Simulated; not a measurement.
# Os (hcp): from the first guess to the electronic structure, part 2 of 2

What volume does Os (hcp) take, and is it a metal or an insulator at this level? The pressure is brought towards zero step by step, and the electronic structure follows.

DFT LDA, scalar-relativistic, plane waves, PAW.

## (4) The electronic structure

Input file input.yaml:

```yaml
crystal:
  lattice:
    - [2.7140663546, 0.0, 0.0]
    - [-1.3570331773, 2.3504504107, 0.0]
    - [0.0, 0.0, 4.2938060495]
  atoms:
    - { symbol: Os, position: [0.3333333333, 0.6666666667, 0.75] }
    - { symbol: Os, position: [0.6666666667, 0.3333333333, 0.25] }
basis:
  ecutwfc: 420
  ecutrho_ratio: 4
kpoints:
  mp_grid: { grid: [18, 18, 10] }
  band_path:
    path:
      - [[0.0, 0.0, 0.0], [0.5, 0.0, 0.0], [0.33333333, 0.33333333, 0.0], [0.0, 0.0, 0.0], [0.0, 0.0, 0.5], [0.5, 0.0, 0.5], [0.33333333, 0.33333333, 0.5], [0.0, 0.0, 0.5]]
      - [[0.5, 0.0, 0.5], [0.5, 0.0, 0.0]]
      - [[0.33333333, 0.33333333, 0.5], [0.33333333, 0.33333333, 0.0]]
    npoints: 14
hamiltonian:
  xc: lda
scf:
  occupations: { method: gaussian, width: 0.05 }
output:
  forces: true
  stress: true
  eigenvalues: true
  populations: true
  dos: { projected: true, de: 0.02, nscf_kmesh: { grid: [27, 27, 15] } }
  bader: true
```

Standard output:

```text
Warning: RAYON_NUM_THREADS=4 ignored (pool sized by the plan → 4); use --threads N
Engine: dft, x86_64-unknown-linux-gnu
Pseudopotentials: kind: paw
Pseudopotential: Os, paw, valence charge 16, recommended cutoff 420 eV (normal), Os.paw
Functional definition: SPW92
  exchange = slater_x
  correlation = pw_c
Crystal: 2 atoms, lattice volume = 27.391 Å³
Basis set: ecut = 420 eV, 537 PW (Γ)
Bands: 20, of which v1, the nominal top of the filled ones, is band 16 counted from 1 (15 counted from 0)
Symmetry: 24 space group operations
Space group: P63/mmc (ITA 194), of the structure as read, at distance tolerance 3.0e-5 Å
k-points: 222 of 3240
Non-local potential: Os, projectors of the file, l = 0: 3, l = 1: 2, l = 2: 2, l = 3: 1
PAW form: soft (Blöchl's): semilocal exchange-correlation on the pseudo side does not see the compensation charge
PAW frozen core: Os, regenerated for the run's functional, and the local potential with it (the file was generated under x = pbe(κ = 0.804, μ = 0.2195149727645171), c = pbe(β = 0.06672455060314922))
PAW one-centre angular grid: Os, 590 points (default); XC on 64 Gauss nodes
Initial density: superposition of atomic densities (neutral atoms: chi_scale 0, normalization atom), corrected by the library's trained network
Initial wavefunctions: pseudopotential atomic-orbital guess
Functional: x = slater, c = lda
SCF iter   1: F=—  HF=-22236.977320 eV  |F-HF|=—  |Δ(HF+E_count)|=         —  Δρ=9.67e-3  dr2=5.95e-3  ethr=1.77e-3  ⟨swp⟩=4.9  Hψ=17578  notcnv=0
preconditioner: auto → none  [metal: Δε(μ)=0.022 eV  Ē_g=7.048 eV  σ=0.050 eV  W_gap=0.24  n_scr=8 (ndim 8)  ℏωp=28.4 eV  f_vac=0.000  D(μ)=1.39/eV (n_scr^D=10)  sad-step TF]
SCF iter   2: F=—  HF=-22236.978691 eV  |F-HF|=—  |Δ(HF+E_count)|=   1.37e-3  Δρ=5.52e-3  dr2=1.92e-3  ethr=1.86e-5  ⟨swp⟩=2.0  Hψ=7304  notcnv=0
SCF iter   3: F=—  HF=-22236.979243 eV  |F-HF|=—  |Δ(HF+E_count)|=   5.52e-4  Δρ=2.51e-4  dr2=1.24e-5  ethr=6.00e-6  ⟨swp⟩=2.0  Hψ=5865  notcnv=0
SCF iter   4: F=—  HF=-22236.979236 eV  |F-HF|=—  |Δ(HF+E_count)|=   6.95e-6  Δρ=8.87e-5  dr2=5.25e-7  ethr=3.89e-8  ⟨swp⟩=2.7  Hψ=7648  notcnv=0
iter 5 did not close the SCF: its close was put off for the readings that it lacked (scf_convergence_deferred on its scf_iter line)
SCF iter   5: F=-22236.979236 eV  HF=-22236.979236 eV  |F-HF|=1.12e-8  |Δ(HF+E_count)|=   6.12e-8  Δρ=1.15e-5  dr2=2.28e-8  ethr=1.64e-9  ⟨swp⟩=2.0  Hψ=6031  notcnv=0
SCF iter   6: F=-22236.979236 eV  HF=-22236.979236 eV  |F-HF|=4.04e-10  |Δ(HF+E_count)|=   7.54e-9  Δρ=2.66e-6  dr2=1.04e-9  ethr=7.14e-11  ⟨swp⟩=2.9  Hψ=14798  notcnv=0
SCF 1 converged in 6 iterations: F = -22236.979236 eV  dr2 = 1.04e-9
NSCF: frozen V_eff on 129 k-points
NSCF: frozen V_eff on 600 k-points
SCF converged after 6 iterations
Free energy (F): -22236.979236 eV
Harris-Foulkes:  -22236.979236 eV  (|F-HF|=4.04e-10)
Internal energy: -22236.977487 eV  (E = F + TS)
E sigma→0 (E₀):  -22236.978362 eV
Entropy (-TS):   -0.001749 eV (-0.874 meV/atom)
Fermi energy:    26.305445 eV
--- Per-component energies (eV) ---
  E_band       = -122.060894
  E_kinetic    = 1127.285419
  E_local      = -1539.849756  (includes V_loc(G=0)·N_el)
  E_nonlocal   = 10.497828
  E_hartree    = 640.632315
  E_xc         = -531.550927
  E_vxc        = -569.599650  (∫ρ·V_xc dr)
  E_paw        = -17495.458715  (= ΣΔE_a)
  E_vpaw       = -431.658653  (= ΣTr[D̂ρ^β])
  E_aug_tail   = -0.000184  (compensation charges beyond the density's cutoff)
  E_ewald      = -4449.258936
  E_core_change = 0.725468  (= ΣΔE_core)
  E_smearing   = -0.001749  (= −TS)
  E_closure    = 0.000000  (closes the sum)
  Σ components = -22236.979236   (vs F -22236.979236, Δ=0.00e0)
--- Forces (eV/Å), atoms counted from 1 ---
  atom   1  Os     0.00000000     0.00000000    -0.00000000
  atom   2  Os    -0.00000000    -0.00000000     0.00000000
  max |Σ_I F_I| component: 0.00e0 eV/Å
--- Stress (GPa, compression-positive) ---
        0.078372      -0.000000       0.000000
        0.000000       0.078372      -0.000000
        0.000000      -0.000000       0.085403
  P = ⅓ Tr σ = 0.0807 GPa (0.807 kbar)
--- Band table (eV; the first three rows and the last of 222) ---
  k-point 0: bands = ["-60.3446", "-60.2171", "-20.3635", "-19.3535", "-19.3535", "-19.1635", "-19.1635", "-19.1063", "15.1896", "18.3128", "23.1495", "23.1495", "23.3979", "24.0185", "24.0185", "24.7121", "24.7121", "26.3990", "28.0613", "28.0613"]
  k-point 1: bands = ["-60.3415", "-60.2203", "-20.3346", "-19.3489", "-19.3489", "-19.1682", "-19.1682", "-19.1392", "15.3187", "18.3325", "23.0683", "23.0683", "23.3230", "23.9333", "23.9333", "24.9089", "24.9089", "25.9724", "28.0806", "28.0806"]
  k-point 2: bands = ["-60.3325", "-60.2294", "-20.2502", "-19.3355", "-19.3355", "-19.2339", "-19.1818", "-19.1818", "15.6936", "18.3697", "22.9245", "22.9245", "23.1205", "23.7131", "23.7131", "24.9768", "25.3894", "25.3894", "28.0908", "28.0908"]
  k-point 221: bands = ["-60.2085", "-60.2085", "-20.1078", "-20.1078", "-19.8232", "-19.8232", "-19.3299", "-19.3299", "20.2989", "20.2989", "21.2345", "21.2345", "22.8206", "22.8206", "24.8911", "24.8911", "27.9987", "27.9987", "34.8993", "34.8993"]
--- Löwdin populations: 2 sites ---
  site symbol       q [e]
     0     Os     15.8212
     1     Os     15.8212
  spilling = 0.011172 (of n_electrons = 32.000000)
--- Bader charges: 2 sites ---
  site symbol  charge [e]  shift [e]
     0     Os      0.0000     0.0000
     1     Os      0.0000     0.0000
  estimated error of the sums over rays = 1.6e-4 e
```

Wall time 8.2 s (4 threads of an x86-64 CPU, shared host); peak memory 0.48 GiB.

Result: volume 13.696 Å³/atom, pressure 0.08 GPa, metallic.

From the band file, the three levels under and over the Fermi level at the path's corners (eV, zero at the Fermi level):

```
point             filled  empty
    Γ  -2.29 -1.59 -1.59   0.09
    M  -2.90 -2.63 -1.93       
    K  -3.52 -3.52 -1.37       
    A  -3.35 -3.35 -3.35       
    L  -1.24 -0.12 -0.12       
    H  -3.48 -1.41 -1.41
```

Empty levels over 0.9 eV, where the set of bands solved is no longer complete, are left out.

Bands that cross the Fermi level on the path (counted from 0), with the number of crossings: 14: 2, 15: 4, 16: 3, 17: 6.

Counts of states by energy window, in eV from the Fermi level:

```
from  to  total  Os 5d  Os 6s
  -7  -6   1.93   1.66   0.25
  -6  -5   1.80   1.64   0.12
  -5  -4   1.90   1.75   0.10
  -4  -3   2.52   2.34   0.12
  -3  -2   2.66   2.43   0.14
  -2  -1   1.85   1.64   0.10
  -1   0   1.25   1.13   0.05
```

Below -7 eV the file holds 2.0 more states, down to its end at -10 eV.

The projection uses the shells of the potentials' files: it has no valence p orbitals on Os, so such weight is missing from the shares.

## (5) What came out

The summary covers parts 1 to 2. Changes of volume or cell count from the first structure of part 1.

```
                 quantity                                                                       value
              space group                                                          P6_3/mmc (No. 194)
        conventional cell  a = 2.714 Å, b = 2.714 Å, c = 4.294 Å, α = 90.00°, β = 90.00°, γ = 120.00°
                   volume                                                              13.696 Å³/atom
                 pressure                                                                    0.08 GPa
                      gap                                                                none (metal)
states at the Fermi level                                                         1.2 per eV per cell
```

**Reading.** From the first run shown, the volume went from 14.06 to 13.70 Å³/atom (-2.6 %) in one relaxation, where the pressure is zero within 0.08 GPa. There is no gap at this level of theory; the largest share of the states at the Fermi level is Os 5d (97 % of the projected weight). Measured lattice constant a of Os: 2.7332 Å (300 K; powder; “Specific Heat of the beta-Pyrochlore Oxide Superconductors CsOs2O6 and RbOs2O6”, 2005, arxiv:cond-mat/0501736). This calculation gives 2.714 Å (-0.7 %). The calculation is for 0 K without zero-point motion. Measured lattice constant c of Os: 4.3182 Å (300 K; powder; “Specific Heat of the beta-Pyrochlore Oxide Superconductors CsOs2O6 and RbOs2O6”, 2005, arxiv:cond-mat/0501736). This calculation gives 4.294 Å (-0.6 %). Spin–orbit coupling is left out, though the cell holds Os; in elements this heavy it can shift levels and gaps by tenths of an eV.
